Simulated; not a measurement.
# C₆H₉FGeO₆: one molecule under many settings, part 2 of 2

Gaussian basis; the settings change from run to run. Earlier steps stand in the parts before.

### Step 6. SPW92/cc-pVTZ-DK

Options: charge -1, multiplicity 2, a point charge of -1.00 e beside it.

in.yaml

```yaml
crystal:
  periodic: [false, false, false]
  atoms:
    - {symbol: C, position_ang: [0.364084, 2.803105, -2.941691]}
    - {symbol: C, position_ang: [0.571643, 1.833154, -1.842123]}
    - {symbol: O, position_ang: [1.300681, 0.819665, -1.935439]}
    - {symbol: O, position_ang: [-0.005440, 1.998929, -0.708601]}
    - {symbol: Ge, position_ang: [0.795440, 0.420484, 0.027099]}
    - {symbol: F, position_ang: [2.299355, 1.091861, 0.545400]}
    - {symbol: O, position_ang: [1.354278, -1.404941, -0.104836]}
    - {symbol: C, position_ang: [0.218623, -1.751522, -0.581528]}
    - {symbol: C, position_ang: [-0.116624, -3.167149, -0.821343]}
    - {symbol: O, position_ang: [-0.582809, -0.801730, -0.794157]}
    - {symbol: O, position_ang: [-0.057253, 0.558914, 1.613144]}
    - {symbol: C, position_ang: [-0.616146, -0.410012, 2.331962]}
    - {symbol: C, position_ang: [-1.211781, 0.127766, 3.599245]}
    - {symbol: O, position_ang: [-0.644761, -1.573577, 2.016964]}
    - {symbol: H, position_ang: [0.716682, 3.783926, -2.616648]}
    - {symbol: H, position_ang: [0.896989, 2.489543, -3.835176]}
    - {symbol: H, position_ang: [-0.704753, 2.891003, -3.143604]}
    - {symbol: H, position_ang: [0.771631, -3.729020, -1.103541]}
    - {symbol: H, position_ang: [-0.486438, -3.554078, 0.132801]}
    - {symbol: H, position_ang: [-0.901172, -3.255922, -1.569101]}
    - {symbol: H, position_ang: [-0.434117, 0.616843, 4.188798]}
    - {symbol: H, position_ang: [-1.664122, -0.680120, 4.169040]}
    - {symbol: H, position_ang: [-1.959187, 0.886177, 3.358732]}
basis:
  gaussian: {orbitals: cc-pVTZ-DK, point_charges: [{charge: -1.00, position_ang: [6.642, 0.344, 0.257]}]}
total_charge: -1
magnetization: {spin_polarized: true, initial_magnetization: 1}
hamiltonian: {xc: {name: SPW92}}
output: {forces: true}
```

The run is started by

```bash
$ dft run in.yaml --threads 11 --pin off --events-out ev --progress --plain --max-ram 174080MiB --backend cuda --devices 0, --max-vram 75GiB
```

Output, shortened:

```text
Functional definition: SPW92
  name "SPW92"
  cite "Dirac, Proc. Camb. Phil. Soc. 26, 376 (1930) doi:10.1017/S0305004100016108"
  cite "Slater, Phys. Rev. 81, 385 (1951) doi:10.1103/PhysRev.81.385"
  cite "Perdew & Wang, Phys. Rev. B 45, 13244 (1992) doi:10.1103/PhysRevB.45.13244"
[...]
3051 factors; their error is unknown
[...]
mean field -78251.41572973 eV, -2875.6864873531 hartree, gradient 7.1e-6 eV, S^2 0.750939; 8 other end points of the search recorded, 0 dependent functions left out
[...]
reference -78251.41579141 eV, -2875.6864896195 hartree; 68, 67 occupied and 491, 492 virtual orbitals, 3051 factors
Total energy: -78251.41579141 eV, -2875.6864896195 hartree
Relativity: scalar
Atom 0 at     0.364084     2.803105    -2.941691 Å, force     0.094871    -0.700124     0.825196 eV/Å
Atom 1 at     0.571643     1.833154    -1.842123 Å, force    -0.349941     1.094242    -1.520832 eV/Å
[...]
Atom 13 at    -0.644761    -1.573577     2.016964 Å, force    -0.386940    -1.323477    -0.120429 eV/Å
Atom 14 at     0.716682     3.783926    -2.616648 Å, force     0.149231     0.606124    -0.025543 eV/Å
Atom 15 at     0.896989     2.489543    -3.835176 Å, force     0.182148    -0.116436    -0.270782 eV/Å
Atom 16 at    -0.704753     2.891003    -3.143604 Å, force    -0.634036     0.198805    -0.261014 eV/Å
Atom 17 at     0.771631    -3.729020    -1.103541 Å, force     0.257732    -0.167953    -0.095181 eV/Å
Atom 18 at    -0.486438    -3.554078     0.132801 Å, force    -0.344563    -0.501227     0.573530 eV/Å
Atom 19 at    -0.901172    -3.255922    -1.569101 Å, force    -0.226397    -0.037560    -0.243334 eV/Å
Atom 20 at    -0.434117     0.616843     4.188798 Å, force     0.179318     0.159483     0.188727 eV/Å
Atom 21 at    -1.664122    -0.680120     4.169040 Å, force    -0.173014    -0.309648     0.197678 eV/Å
Atom 22 at    -1.959187     0.886177     3.358732 Å, force    -0.361235     0.376526    -0.071628 eV/Å
Dipole moment:     0.119470     0.112225    -0.119601 e Å
```

It took 16 s on 1 × H100 with 11 threads of AMD EPYC 7R13, shared host.

Largest force 2.285 eV/Å, ⟨S²⟩ 0.751.

### Step 7. PBE/def2-mTZVP

Set apart from the defaults: unrestricted orbitals.

in.yaml: that of step 6 with these lines changed.

```diff
@@ -27,6 +27,5 @@
 basis:
-  gaussian: {orbitals: cc-pVTZ-DK, point_charges: [{charge: -1.00, position_ang: [6.642, 0.344, 0.257]}]}
-total_charge: -1
-magnetization: {spin_polarized: true, initial_magnetization: 1}
-hamiltonian: {xc: {name: SPW92}}
+  gaussian: {orbitals: def2-mTZVP}
+magnetization: {spin_polarized: true, initial_magnetization: 0}
+hamiltonian: {xc: {name: PBE}}
 output: {forces: true}
```

Launched as before.

Output, shortened:

```text
Functional definition: PBE
  name "PBE"
  cite "Perdew, Burke & Ernzerhof, Phys. Rev. Lett. 77, 3865 (1996) doi:10.1103/PhysRevLett.77.3865"
  parent pbe
[...]
2898 factors; their error is unknown
[...]
mean field -77866.62043797 eV, -2861.5455212043 hartree, gradient 2.6e-5 eV, S^2 0.000000; 0 other end points of the search recorded, 0 dependent functions left out
[...]
reference -77866.62049926 eV, -2861.5455234569 hartree; 67, 67 occupied and 273, 273 virtual orbitals, 2898 factors
Total energy: -77866.62049926 eV, -2861.5455234569 hartree
Atom 0 at     0.364084     2.803105    -2.941691 Å, force    -0.007490     0.004675     0.007370 eV/Å
Atom 1 at     0.571643     1.833154    -1.842123 Å, force    -0.203056     0.666792    -0.619349 eV/Å
Atom 2 at     1.300681     0.819665    -1.935439 Å, force     0.912332    -0.969200    -0.608948 eV/Å
[...]
Atom 13 at    -0.644761    -1.573577     2.016964 Å, force    -0.074324    -1.527318    -0.334162 eV/Å
Atom 14 at     0.716682     3.783926    -2.616648 Å, force     0.068557     0.245997     0.024116 eV/Å
Atom 15 at     0.896989     2.489543    -3.835176 Å, force     0.108900    -0.041880    -0.220853 eV/Å
Atom 16 at    -0.704753     2.891003    -3.143604 Å, force    -0.234443     0.056015    -0.088128 eV/Å
Atom 17 at     0.771631    -3.729020    -1.103541 Å, force     0.183482    -0.169101    -0.068496 eV/Å
Atom 18 at    -0.486438    -3.554078     0.132801 Å, force    -0.092772    -0.143052     0.188730 eV/Å
Atom 19 at    -0.901172    -3.255922    -1.569101 Å, force    -0.182193    -0.062486    -0.171936 eV/Å
Atom 20 at    -0.434117     0.616843     4.188798 Å, force     0.146042     0.127876     0.179150 eV/Å
Atom 21 at    -1.664122    -0.680120     4.169040 Å, force    -0.109811    -0.168988     0.145898 eV/Å
Atom 22 at    -1.959187     0.886177     3.358732 Å, force    -0.187381     0.187514    -0.000189 eV/Å
Dipole moment:    -0.445744     0.083074    -0.599531 e Å
```

It took 10 s on 1 × H100 with 11 threads of AMD EPYC 7R13, shared host.

Largest force 1.565 eV/Å, dipole 3.61 D, ⟨S²⟩ 0.000.

### Step 8. B97M-V/6-31G

Set apart from the defaults: density fitting with cc-pVTZ-jkfit.

in.yaml: that of step 7 with these lines changed.

```diff
@@ -27,5 +27,3 @@
 basis:
-  gaussian: {orbitals: def2-mTZVP}
-magnetization: {spin_polarized: true, initial_magnetization: 0}
-hamiltonian: {xc: {name: PBE}}
-output: {forces: true}
+  gaussian: {orbitals: 6-31G, fitting: {mean_field: cc-pVTZ-jkfit}}
+hamiltonian: {xc: {name: B97M-V}}
```

The run is started by

```bash
$ dft run in.yaml --threads 11 --pin off --events-out ev --progress --plain --max-ram 174080MiB --backend cpu
```

Output, shortened:

```text
Functional definition: B97M-V
  name "B97M-V"
  cite "Mardirossian & Head-Gordon, J. Chem. Phys. 142, 074111 (2015) doi:10.1063/1.4907719"
  cite "Becke, J. Chem. Phys. 107, 8554 (1997) doi:10.1063/1.475007"
  cite "Vydrov & Van Voorhis, J. Chem. Phys. 133, 244103 (2010) doi:10.1063/1.3521275"
  # Of w^i u^j: cxij and so on, Table III.
[...]
  gx(w, u) = cx00 + cx01*u + cx02*u^2 + (cx10 + cx11*u)*w
  gss(w, u) = css00 + css02*u^2 + css10*w + (css32*w^3 + css42*w^4)*u^2
  gos(w, u) = cos00 + cos01*u + cos03*u^3 + cos10*w + cos32*w^3*u^2
[...]
      + integral(e_c_pw_mod_opposite_spin*gos(b97_w_opposite, b97_u_opposite)) + vv10(b, c)
1504 factors; integrals over basis functions are off by at most 2.5e-2 eV
[...]
mean field -77859.32312938 eV, -2861.2773500600 hartree, gradient 2.9e-5 eV, S^2 0.000000; 0 other end points of the search recorded, 0 dependent functions left out
reference -77859.32320319 eV, -2861.2773527724 hartree; 67, 67 occupied and 97, 97 virtual orbitals, 1504 factors
Total energy: -77859.32320319 eV, -2861.2773527724 hartree
```

It took 3.9 s on 11 threads of AMD EPYC 7R13, shared host.

### Step 9. BLYP/pcseg-2

Options: D4 dispersion.

in.yaml: that of step 8 with these lines changed.

```diff
@@ -27,3 +27,3 @@
 basis:
-  gaussian: {orbitals: 6-31G, fitting: {mean_field: cc-pVTZ-jkfit}}
-hamiltonian: {xc: {name: B97M-V}}
+  gaussian: {orbitals: pcseg-2}
+hamiltonian: {xc: {name: BLYP}, dispersion: d4}
```

The run is started by

```bash
$ dft run in.yaml --threads 11 --pin off --events-out ev --progress --plain --max-ram 174080MiB --backend cuda --devices 0, --max-vram 75GiB
```

Output:

```text
Functional definition: BLYP
  name "BLYP"
  cite "Becke, Phys. Rev. A 38, 3098 (1988) doi:10.1103/PhysRevA.38.3098"
  cite "Lee, Yang & Parr, Phys. Rev. B 37, 785 (1988) doi:10.1103/PhysRevB.37.785"
  parameter beta = 0.0042
  parameter a = 0.04918
  parameter b = 0.132
  parameter c = 0.2533
  parameter d = 0.349
  exchange = b88_x(beta = beta)
  correlation = lyp_c(a = a, b = b, c = c, d = d)
2879 factors; their error is unknown
mean field evaluation 1: about -77860.2655 eV, gradient 1.5e2 eV
mean field evaluation 2: about -77791.3448 eV, gradient 2.4e2 eV
mean field evaluation 4: about -77897.0312 eV, gradient 2.5e1 eV
mean field evaluation 8: about -77898.2006 eV, gradient 7.1e-1 eV
mean field evaluation 16: about -77898.0435 eV, gradient 2.7e-2 eV
mean field -77898.04346665 eV, -2862.7002962090 hartree, gradient 2.3e-5 eV, S^2 0.000000; 0 other end points of the search recorded, 0 dependent functions left out
reference -77898.04406988 eV, -2862.7003183773 hartree; 67, 67 occupied and 492, 492 virtual orbitals, 2879 factors
Total energy: -77899.55764394 eV, -2862.7559411983 hartree
```

Run time: 7.5 s. Hardware: 1 × H100 with 11 threads of AMD EPYC 7R13, shared host.

### Step 10. B3LYP/STO-3G

Set apart from the defaults: unrestricted orbitals.

in.yaml: that of step 9 with these lines changed.

```diff
@@ -27,3 +27,4 @@
 basis:
-  gaussian: {orbitals: pcseg-2}
-hamiltonian: {xc: {name: BLYP}, dispersion: d4}
+  gaussian: {orbitals: STO-3G}
+magnetization: {spin_polarized: true, initial_magnetization: 0}
+hamiltonian: {xc: {name: B3LYP}}
```

The run is started by

```bash
$ dft run in.yaml --threads 11 --pin off --events-out ev --progress --plain --max-ram 174080MiB --backend cpu
```

Output, shortened:

```text
Functional definition: B3LYP
  name "B3LYP"
  cite "Stephens, Devlin, Chabalowski & Frisch, J. Phys. Chem. 98, 11623 (1994) doi:10.1021/j100096a001"
  cite "Becke, Phys. Rev. A 38, 3098 (1988) doi:10.1103/PhysRevA.38.3098"
  cite "Lee, Yang & Parr, Phys. Rev. B 37, 785 (1988) doi:10.1103/PhysRevB.37.785"
  cite "Vosko, Wilk & Nusair, Can. J. Phys. 58, 1200 (1980) doi:10.1139/p80-159"
[...]
1278 factors; integrals over basis functions are off by at most 4.6e-5 eV
[...]
mean field -76948.41276069 eV, -2827.8020114477 hartree, gradient 1.5e-5 eV, S^2 0.000000; 0 other end points of the search recorded, 0 dependent functions left out
reference -76948.41307678 eV, -2827.8020230639 hartree; 67, 67 occupied and 25, 25 virtual orbitals, 1278 factors
Total energy: -76948.41307678 eV, -2827.8020230639 hartree
```

Wall time 1.9 s (11 threads of AMD EPYC 7R13, shared host).

⟨S²⟩ 0.000.

### Step 11. All runs side by side

```
              level  charge  multiplicity               geometry  functions  energy (eV)   time
revPBE/x2c-TZVPPall       0             1                relaxed        577   -78497.598  8.5 s
revPBE/x2c-TZVPPall       0             1                relaxed        577   -78497.597  9.5 s
    LC-wPBE/cc-pVTZ       0             1                relaxed        559   -77879.603  7.5 s
     PBE-QIDH/6-31G       0             1                 scaled        164   -77811.819   17 s
   SPW92/cc-pVTZ-DK      -1             2  relaxed, point charge        559   -78251.416   16 s
     PBE/def2-mTZVP       0             1                relaxed        340   -77866.620   10 s
       B97M-V/6-31G       0             1                relaxed        164   -77859.323  3.9 s
       BLYP/pcseg-2       0             1                relaxed        559   -77899.558  7.5 s
       B3LYP/STO-3G       0             1                relaxed         92   -76948.413  1.9 s
```

### Step 12. What came out

What follows sums up all 2 parts.

| quantity | value |
| --- | --- |
| runs | 9 |
| quickest | B3LYP/STO-3G, 1.9 s |
| slowest | PBE-QIDH/6-31G, 17 s |
| spread of total energies, same state and geometry | 1549.2 eV |
| dipole, same state and geometry | 3.56 to 3.61 D |

**Reading.** Run time spans a factor of 9, from B3LYP/STO-3G to PBE-QIDH/6-31G. The jobs differ in tasks and options as well as level. The totals spread over 1549 eV; they can't be compared across methods or bases. Some of these runs are scalar-relativistic and others not, which shifts the totals of all-electron atoms past neon by eV; core potentials, where a basis has them, take the core out of the total altogether. At the PBE0-D4/def2-TZVP geometry and in the same state, runs without warnings or point charges leave forces up to 1.57 eV/Å (PBE/def2-mTZVP), against 6.8 eV/Å where the atoms were moved.
